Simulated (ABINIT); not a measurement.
TePd, 4 atoms in the cell. The typed cell holds 4 atoms: a = 4.152 Å, b = 4.152 Å, c = 5.672 Å, α = 90.00°, β = 90.00°, γ = 120.00°. 

| Quantity | Value |
| --- | --- |
| Program | ABINIT 10.8.3 (patched build) |
| Task | single point |
| Functional | PBEsol |
| Potentials or basis | unnamed-code PAW PBE default generated set, frozen core |
| Cutoff | 381 eV |
| k mesh | 5 × 5 × 4 |
| Occupations | fermi-dirac, width 0.05 eV |
| Spin | no spin polarisation |
| Fine-grid cutoff | 761.919 eV |

Potentials or basis: unnamed-code PAW PBE default generated set, frozen core.

Launch:

```console
$ abinit run.abi > log 2>&1
```

Hardware: 1 thread of Intel(R) Xeon(R) 6975P-C (Granite Rapids) (shared host).

Q: Estimate the wall time of this run.

A: Wall time 2.6 min on 1 thread of Intel(R) Xeon(R) 6975P-C (Granite Rapids), with other jobs on the host, peak memory 0.34 GiB. Counts: scf iterations 13, mpi ranks 1, k points 51, bands 41, plane waves 1452.
